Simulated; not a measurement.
# SrCo2As2 (I4/mmm): equation of state, part 2 of 4

How stiff is SrCo2As2 (I4/mmm)? Energies and pressures are computed at volumes on both sides of the relaxed cell and fitted.

DFT PBE, scalar-relativistic, plane waves, PAW.

**3. Scaling the volume by 1.020**

File input.yaml:

```yaml
crystal:
  lattice:
    - [3.9768525564, 0.0, 0.0]
    - [0.0, 3.9768525564, 0.0]
    - [0.0, 0.0, 11.8319486691]
  atoms:
    - { symbol: Sr, position: [0.0, 0.0, -1.615e-07] }
    - { symbol: Co, position: [0.0, 0.5, 0.25], spin: 0.49 }
    - { symbol: Co, position: [0.5, 0.0, 0.25], spin: 0.49 }
    - { symbol: As, position: [0.0, 0.0, 0.3547091896] }
    - { symbol: As, position: [0.0, 0.0, 0.6452905917] }
    - { symbol: Sr, position: [0.5, 0.5, 0.5000001615] }
    - { symbol: Co, position: [0.5, 1.0, 0.75], spin: -0.49 }
    - { symbol: Co, position: [1.0, 0.5, 0.75], spin: -0.49 }
    - { symbol: As, position: [0.5, 0.5, 0.8547094083] }
    - { symbol: As, position: [0.5, 0.5, 1.1452908104] }
basis:
  ecutwfc: 420
  ecutrho_ratio: 4
kpoints:
  mp_grid: { grid: [10, 10, 4] }
hamiltonian:
  xc: pbe
scf:
  occupations: { method: gaussian, width: 0.05 }
output:
  forces: true
  stress: true
  eigenvalues: true
  populations: true
magnetization:
  spin_polarized: true
relax:
  f_tol: 0.01
  max_steps: 40
  cell: { stress_tol: 0.1, fix: [volume] }
```

Command:

```sh
$ dft run input.yaml --threads 4 --pin off --max-ram 10240MiB --backend cpu --events-out ev --progress --plain --runs-dir out
```

Standard output:

```text
Warning: RAYON_NUM_THREADS=4 ignored (pool sized by the plan → 4); use --threads N
Engine: dft, x86_64-unknown-linux-gnu
Pseudopotentials: kind: paw
Pseudopotential: Sr, paw, valence charge 10, recommended cutoff 420 eV (normal), Sr.paw
Pseudopotential: Co, paw, valence charge 17, recommended cutoff 420 eV (normal), Co.paw
Pseudopotential: As, paw, valence charge 15, recommended cutoff 420 eV (normal), As.paw
Functional definition: PBE
  parameter kappa = 0.804
  parameter beta = 0.06672455060314922
  exchange = pbe_x(kappa = kappa, mu = beta*pi^2/3)
  correlation = pbe_c(beta = beta)
Crystal: 10 atoms, lattice volume = 187.126 Å³
Basis set: ecut = 420 eV, 3671 PW (Γ), exchange–correlation on 54×54×160 points (8 copies of the dense FFT grid, shifted against one another)
Bands: 90, of which v1, the nominal top of the filled ones, is band 74 counted from 1 (73 counted from 0)
Symmetry: 16 space group operations
Space group: P4/nmm (ITA 129), of the structure as read, at distance tolerance 5.7e-5 Å
Magnetic group: BNS 129.422 (UNI 1082), of the structure as read, at distance tolerance 5.7e-5 Å
k-points: 63 of 400
Non-local potential: Sr, projectors of the file, l = 0: 3, l = 1: 2, l = 2: 2
Non-local potential: Co, projectors of the file, l = 0: 3, l = 1: 2, l = 2: 3, l = 3: 1
Non-local potential: As, projectors of the file, l = 0: 2, l = 1: 2, l = 2: 3, l = 3: 1
PAW form: soft (Blöchl's): semilocal exchange-correlation on the pseudo side does not see the compensation charge
PAW one-centre angular grid: Sr, 110 points (default); XC on 64 Gauss nodes
PAW one-centre angular grid: Co, 590 points (default); XC on 64 Gauss nodes
PAW one-centre angular grid: As, 590 points (default); XC on 64 Gauss nodes
Initial density: superposition of atomic densities (chi_scale 0.1, normalization cell, long waves kept (reshape's long-wave potential 0.02 eV rms))
Starting moments: Σ|m| = 1.96 μB on 4 of 10 sites
Starting magnetic order: antiferromagnet; a translation exchanges its spin sublattices: spin-degenerate at every k-point
Initial wavefunctions: pseudopotential atomic-orbital guess
Functional: x = pbe(κ = 0.804, μ = 0.2195149727645171), c = pbe(β = 0.06672455060314922)
the translation (0.5, 0.5, 0.5) carries every atom to within crystal.symmetry.tolerance of an atom of its element with the starting moment reversed, but both spin channels are solved: the dense FFT box has an odd point count along it
SCF iter   1: F=—  HF=-47024.307297 eV  |F-HF|=—  |Δ(HF+E_count)|=         —  Δρ=6.02e-2 (↑6.02e-2 ↓6.02e-2)  dr2=2.34e1  dr2_m=7.33e-2  M=0.000 μB ∫|m|=1.605 μB  β_m=0.30  ethr=3.10e-3  ⟨swp⟩=7.1  Hψ=46755  notcnv=0  defer=133
Mixer restart at iter 1: flushing history
preconditioner: auto → Kerker (q_TF=auto, 2.624 Å⁻¹)  [metal: Δε(μ)=0.015 eV  Ē_g=8.717 eV  σ=0.050 eV  W_gap=0.16  n_scr=56 (ndim 8)  ℏωp=23.0 eV  f_vac=0.000  D(μ)=10.59/eV (n_scr^D=96)]
spin=Collinear: Kerker preconditioning applied to the charge; magnetization (m = ρ↑ − ρ↓) channel mixes plain (no charge-response kernel on spin).
SCF iter   2: F=—  HF=-47017.921031 eV  |F-HF|=—  |Δ(HF+E_count)|=    6.39e0  Δρ=1.37e-2 (↑1.37e-2 ↓1.37e-2)  dr2=1.86e0  dr2_m=3.30e-2  M=-0.000 μB ∫|m|=1.830 μB  β_m=0.30  ethr=3.10e-3  ⟨swp⟩=3.0  Hψ=23998  notcnv=0  defer=1082
SCF iter   3: F=—  HF=-47019.578379 eV  |F-HF|=—  |Δ(HF+E_count)|=    1.66e0  Δρ=1.25e-2 (↑1.25e-2 ↓1.25e-2)  dr2=1.03e0  dr2_m=3.65e-2  M=0.000 μB ∫|m|=1.868 μB  β_m=0.65  ethr=1.25e-3  ⟨swp⟩=2.0  Hψ=15289  notcnv=0  defer=1104
SCF iter   4: F=—  HF=-47023.212281 eV  |F-HF|=—  |Δ(HF+E_count)|=    3.63e0  Δρ=1.68e-2 (↑1.68e-2 ↓1.68e-2)  dr2=2.08e0  dr2_m=1.44e-2  M=-0.000 μB ∫|m|=1.958 μB  β_m=0.82  ethr=6.96e-4  ⟨swp⟩=3.0  Hψ=17158  notcnv=0  defer=1102
SCF iter   5: F=—  HF=-47023.634536 eV  |F-HF|=—  |Δ(HF+E_count)|=   4.22e-1  Δρ=4.82e-3 (↑4.82e-3 ↓4.72e-3)  dr2=1.09e-1  dr2_m=1.82e-3  M=0.004 μB ∫|m|=1.954 μB  β_m=0.81  ethr=6.96e-4  ⟨swp⟩=3.0  Hψ=19606  notcnv=0  defer=1074
SCF iter   6: F=—  HF=-47023.636830 eV  |F-HF|=—  |Δ(HF+E_count)|=         —  Δρ=2.66e-3 (↑1.68e-3 ↓2.66e-3)  dr2=4.00e-2  dr2_m=4.19e-3  M=-0.010 μB ∫|m|=2.021 μB  β_m=0.81  ethr=7.39e-5  ⟨swp⟩=2.0  Hψ=20292  notcnv=0  defer=1074
SCF iter   7: F=—  HF=-47023.632867 eV  |F-HF|=—  |Δ(HF+E_count)|=   3.96e-3  Δρ=2.28e-3 (↑2.28e-3 ↓1.04e-3)  dr2=2.82e-2  dr2_m=9.20e-4  M=0.015 μB ∫|m|=2.037 μB  β_m=0.84  ethr=2.70e-5  ⟨swp⟩=2.7  Hψ=21318  notcnv=0  defer=1074
SCF iter   8: F=—  HF=-47023.633659 eV  |F-HF|=—  |Δ(HF+E_count)|=   7.92e-4  Δρ=2.80e-3 (↑2.01e-3 ↓2.80e-3)  dr2=3.59e-2  dr2_m=7.55e-4  M=-0.027 μB ∫|m|=2.041 μB  β_m=0.63  ethr=1.90e-5  ⟨swp⟩=2.0  Hψ=21433  notcnv=0  defer=1083
SCF iter   9: F=—  HF=-47023.630417 eV  |F-HF|=—  |Δ(HF+E_count)|=   3.24e-3  Δρ=3.95e-4 (↑3.95e-4 ↓3.89e-4)  dr2=2.75e-3  dr2_m=1.05e-5  M=-0.001 μB ∫|m|=2.042 μB  β_m=0.69  ethr=1.90e-5  ⟨swp⟩=2.0  Hψ=15857  notcnv=0  defer=1082
SCF iter  10: F=—  HF=-47023.630385 eV  |F-HF|=—  |Δ(HF+E_count)|=   3.15e-5  Δρ=3.10e-4 (↑3.07e-4 ↓3.10e-4)  dr2=6.33e-4  dr2_m=2.75e-5  M=0.001 μB ∫|m|=2.041 μB  β_m=0.85  ethr=1.86e-6  ⟨swp⟩=2.0  Hψ=13500  notcnv=0  defer=1083
SCF iter  11: F=—  HF=-47023.630502 eV  |F-HF|=—  |Δ(HF+E_count)|=   1.17e-4  Δρ=1.17e-4 (↑7.12e-5 ↓1.17e-4)  dr2=8.05e-5  dr2_m=2.29e-6  M=0.002 μB ∫|m|=2.036 μB  β_m=0.79  ethr=4.27e-7  ⟨swp⟩=2.0  Hψ=14261  notcnv=0  defer=1083
SCF iter  12: F=—  HF=-47023.630499 eV  |F-HF|=—  |Δ(HF+E_count)|=   2.78e-6  Δρ=6.00e-5 (↑5.29e-5 ↓6.00e-5)  dr2=1.85e-5  dr2_m=9.68e-7  M=-0.000 μB ∫|m|=2.035 μB  β_m=0.90  ethr=5.44e-8  ⟨swp⟩=2.0  Hψ=13627  notcnv=0  defer=1083
SCF iter  13: F=—  HF=-47023.630502 eV  |F-HF|=—  |Δ(HF+E_count)|=   2.64e-6  Δρ=3.26e-5 (↑2.91e-5 ↓3.26e-5)  dr2=7.19e-6  dr2_m=2.24e-7  M=-0.000 μB ∫|m|=2.035 μB  β_m=0.87  ethr=1.25e-8  ⟨swp⟩=1.7  Hψ=12036  notcnv=0  defer=1083
SCF iter  14: F=—  HF=-47023.630502 eV  |F-HF|=—  |Δ(HF+E_count)|=   1.13e-7  Δρ=2.03e-5 (↑2.03e-5 ↓1.59e-5)  dr2=2.01e-6  dr2_m=1.15e-8  M=-0.000 μB ∫|m|=2.034 μB  β_m=0.71  ethr=4.86e-9  ⟨swp⟩=2.0  Hψ=13670  notcnv=0  defer=1083
SCF iter  15: F=—  HF=-47023.630502 eV  |F-HF|=—  |Δ(HF+E_count)|=   6.24e-8  Δρ=3.17e-6 (↑2.81e-6 ↓3.17e-6)  dr2=2.18e-7  dr2_m=6.47e-10  M=-0.000 μB ∫|m|=2.035 μB  β_m=0.69  ethr=1.36e-9  ⟨swp⟩=2.0  Hψ=13748  notcnv=0  defer=1083
SCF iter  16: F=—  HF=-47023.630502 eV  |F-HF|=—  |Δ(HF+E_count)|=   8.35e-9  Δρ=2.26e-6 (↑1.72e-6 ↓2.26e-6)  dr2=6.18e-8  dr2_m=1.85e-10  M=-0.000 μB ∫|m|=2.034 μB  β_m=0.76  ethr=1.47e-10  ⟨swp⟩=1.0  Hψ=11340  notcnv=0  defer=1083
SCF iter  17: F=-47023.630502 eV  HF=-47023.630502 eV  |F-HF|=4.03e-8  |Δ(HF+E_count)|=   3.45e-9  Δρ=2.70e-6 (↑2.70e-6 ↓2.57e-6)  dr2=4.49e-8  dr2_m=2.10e-10  M=-0.000 μB ∫|m|=2.034 μB  ethr=4.17e-11  ⟨swp⟩=9.4  Hψ=46778  notcnv=0
SCF 1 converged in 17 iterations: F = -47023.630502 eV  dr2 = 4.49e-8
relax step   1: F+E_penalty+E_count = -47023.63050160 eV  Δ(F+E_penalty+E_count) = +0.000e0 eV  max|allowed force component| = 1.838e-1 eV/Å  Δτ_max = 0.0000 Å  P = -1.865 GPa  Ω = 187.126 Å³  fix = [volume]  reactions: volume -1.865 GPa  (17 SCF iters, dr2 threshold 1.00e-7 eV, accepted)
[... 17 lines left out ...]
relax step   2: F+E_penalty+E_count = -47023.63605595 eV  Δ(F+E_penalty+E_count) = -5.554e-3 eV  max|allowed force component| = 5.015e-2 eV/Å  Δτ_max = 0.0112 Å  P = -1.498 GPa  Ω = 187.126 Å³  energy of the carried Pulay correction = +1.814e-17 eV  fix = [volume]  reactions: volume -1.498 GPa  (9 SCF iters, dr2 threshold 1.00e-6 eV, accepted)
[... 13 lines left out ...]
relax step   3: F+E_penalty+E_count = -47023.63650772 eV  Δ(F+E_penalty+E_count) = -4.518e-4 eV  max|allowed force component| = 1.823e-3 eV/Å  Δτ_max = 0.0043 Å  P = -1.356 GPa  Ω = 187.126 Å³  energy of the carried Pulay correction = +1.814e-17 eV  fix = [volume]  reactions: volume -1.356 GPa  (9 SCF iters, dr2 threshold 1.57e-7 eV, accepted)
[... 14 lines left out ...]
relax step   4: F+E_penalty+E_count = -47023.63651695 eV  Δ(F+E_penalty+E_count) = -9.226e-6 eV  max|allowed force component| = 1.759e-3 eV/Å  Δτ_max = 0.0000 Å  P = -1.355 GPa  Ω = 187.126 Å³  fix = [volume]  reactions: volume -1.355 GPa  stress off target by 8.75e-3 GPa on what of the cell is left free  SCF on the basis re-selected at this cell (its energy is not comparable with the rows above)  (8 SCF iters)
basis re-selected at this cell: Δ(F+E_penalty+E_count) = -9.226e-6 eV, ΔP = +0.001 GPa vs the last step (what re-selecting the basis moved, of the pressure what is left beyond the Pulay correction that the steps carried, after the strain that the cell walked since its last selection, with what the two solves' SCF thresholds leave and, on support functions, any second-order correction that the steps lacked; it is no measure of the basis error at this ecutwfc). This SCF's stress stands 8.75e-3 GPa from its target on what of the cell is left free (relax.cell.stress_tol is 1.00e-1 GPa) and its largest allowed force component is 1.76e-3 eV/Å (relax.f_tol is 1.00e-2 eV/Å): within both
SCF converged after 8 iterations
Magnetization: -0.0003 μB (73.9998 up, 74.0002 down)
Absolute magnetization: 2.0457 μB (∫|ρ↑−ρ↓|, with the PAW one-centre terms)
Spin contamination: 0.8190 ħ² per cell (⟨S²⟩ above its minimum at these occupations)
Per-site moments (μB) at R_I (Å): [(-7.024855445777981e-6, 1.362525666487676), (0.4631788170974602, 0.9628227096353009), (0.4631788170974601, 0.9628227096353009), (-0.0013234331452992838, 0.9628227096353009), (0.0013201557627863347, 0.9628167107898232), (-7.024855445424735e-6, 1.3625256664876761), (-0.4633115554194786, 0.9628167107898232), (-0.4633115554194784, 0.9628167107898232), (0.001320155762786474, 0.9628167107898236), (-0.0013234331452994259, 0.9628227096353019)]
Free energy (F): -47023.636517 eV
Harris-Foulkes:  -47023.636517 eV  (|F-HF|=4.37e-11)
Internal energy: -47023.627415 eV  (E = F + TS)
E sigma→0 (E₀):  -47023.631966 eV
Entropy (-TS):   -0.009102 eV (-0.910 meV/atom)
Fermi energy:    12.524442 eV
--- Per-component energies (eV) ---
  E_band       = -2296.364913
  E_kinetic    = 2725.912373
  E_local      = -26517.609760  (includes V_loc(G=0)·N_el)
  E_nonlocal   = -440.212171
  E_hartree    = 12268.243375
  E_xc         = -1300.702509
  E_vxc        = -1463.939449  (∫ρ·V_xc dr)
  E_paw        = -18807.314964  (= ΣΔE_a)
  E_vpaw       = -1137.002421  (= ΣTr[D̂ρ^β])
  E_aug_tail   = 0.000425  (compensation charges beyond the density's cutoff)
  E_ewald      = -14951.944182
  E_smearing   = -0.009102  (= −TS)
  E_closure    = -0.000000  (closes the sum)
  Σ components = -47023.636517   (vs F -47023.636517, Δ=0.00e0)
--- Forces (eV/Å), atoms counted from 1 ---
  atom   1  Sr     0.00000000     0.00000000     0.00049412
  atom   2  Co    -0.00000000     0.00000000     0.00000000
  atom   3  Co     0.00000000     0.00000000    -0.00000000
  atom   4  As     0.00000000     0.00000000     0.00162634
  atom   5  As    -0.00000000     0.00000000    -0.00175865
  atom   6  Sr    -0.00000000     0.00000000    -0.00049412
  atom   7  Co    -0.00000000     0.00000000     0.00000000
  atom   8  Co     0.00000000     0.00000000    -0.00000000
  atom   9  As     0.00000000     0.00000000     0.00175865
  atom  10  As    -0.00000000     0.00000000    -0.00162634
  max |Σ_I F_I| component: 5.57e-17 eV/Å
--- Stress (GPa, compression-positive) ---
       -1.359259       0.000000       0.000000
        0.000000      -1.359259      -0.000000
        0.000000      -0.000000      -1.346138
  P = ⅓ Tr σ = -1.3549 GPa (-13.549 kbar)
--- Band table (eV; the first three rows and the last of 126) ---
  k-point 0 ↑: bands = ["-82.4869", "-82.4792", "-81.9343", "-81.9266", "-45.9198", "-45.9198", "-45.8755", "-45.8755", "-45.6004", "-45.5911", "-45.3163", "-45.3163", "-45.2710", "-45.2710", "-45.1917", "-45.1821", "-23.1027", "-23.1027", "-23.1017", "-23.1017", "-23.1013", "-23.1013", "-23.1002", "-23.1002", "-23.0990", "-23.0973", "-23.0918", "-23.0913", "-23.0903", "-23.0895", "-23.0890", "-23.0884", "-23.0883", "-23.0870", "-23.0769", "-23.0766", "-23.0751", "-23.0748", "-5.1586", "-5.1336", "-5.0741", "-5.0741", "-5.0741", "-5.0741", "-0.1917", "0.2439", "1.1253", "1.7323", "6.9928", "7.6392", "8.7033", "8.7919", "8.9054", "8.9054", "9.0778", "9.0778", "9.5123", "9.5424", "9.5424", "9.6103", "9.6103", "10.2395", "10.9709", "11.3749", "11.4307", "11.5687", "11.8367", "11.8416", "11.8416", "11.8477", "12.1052", "12.1430", "12.1430", "12.4979", "12.7914", "13.3443", "13.8652", "14.5040", "14.5040", "14.7135", "14.7135", "14.9838", "15.2508", "15.6357", "16.6739", "16.6845", "17.1822", "17.4659", "17.5102", "17.6141"]
[... 3 lines left out ...]
--- Relaxed structure (3 steps of the walk, 3 accepted, 1 SCFs on fresh bases) ---
  F+E_penalty+E_count = -47023.63651695 eV   max|allowed force component| = 1.759e-3 eV/Å   (the final SCF, on the basis selected at the relaxed cell)
  cell:  # Å, volume = 187.1265 Å³
    - [3.971310975421364, 0.0, 0.0]
    - [0.0, 3.971310975421364, 0.0]
    - [0.0, 0.0, 11.864992391331299]
  atoms:
    - { symbol: Sr, position: [6.242736017309267e-37, 0.0, -1.6599321131755195e-5] }
    - { symbol: Co, position: [-1.1583349386662666e-35, 0.49999999999999994, 0.25] }
    - { symbol: Co, position: [0.49999999999999994, 0.0, 0.25] }
    - { symbol: As, position: [-1.7684205039942178e-35, -2.3646727338292674e-38, 0.353404509524707] }
    - { symbol: As, position: [1.286736668113196e-35, 0.0, 0.6465978222964127] }
    - { symbol: Sr, position: [0.49999999999999994, 0.49999999999999994, 0.5000165993211317] }
    - { symbol: Co, position: [0.49999999999999994, 0.9999999999999999, 0.75] }
    - { symbol: Co, position: [0.9999999999999999, 0.49999999999999994, 0.75] }
    - { symbol: As, position: [0.49999999999999994, 0.49999999999999994, 0.8534021777035874] }
    - { symbol: As, position: [0.49999999999999994, 0.49999999999999994, 1.1465954904752926] }
--- Löwdin populations: 10 sites ---
  site symbol       q [e]    m [muB]
     0     Sr      8.4176    -0.0000
     1     Co     16.6271     0.4566
     2     Co     16.6271     0.4566
     3     As     15.7392     0.0165
     4     As     15.7393    -0.0166
     5     Sr      8.4176    -0.0000
     6     Co     16.6272    -0.4567
     7     Co     16.6272    -0.4567
     8     As     15.7393    -0.0166
     9     As     15.7392     0.0165
  spilling = 0.011481 (of n_electrons = 148.000000)
```

It took 65 s on 4 threads of AMD EPYC 9R45 (Zen 5), shared host; peak memory 1.8 GiB.

Relaxation path:

| step | energy from step 1 (meV/atom) | largest force component (eV/Å) | pressure (GPa) | volume (Å³/atom) |
| --- | --- | --- | --- | --- |
| 1 | 0.0 | 0.184 | -1.87 | 18.713 |
| 2 | -0.6 | 0.050 | -1.50 | 18.713 |
| 3 | -0.6 | 0.002 | -1.36 | 18.713 |
| 4 | -0.6 | 0.002 | -1.35 | 18.713 |

Step 1 is the start. Step 4 repeats the geometry before it on a plane-wave basis chosen anew for the final cell, which leaves the energy as it was. The run keeps the 16 symmetry operations that it found, so it can't reach a distortion that breaks them.

In short: volume 18.713 Å³/atom, pressure -1.35 GPa, metallic, moments in the atoms' spheres Co 0.46, -0.46 μB.

(Part 2 of 4 ends here.)
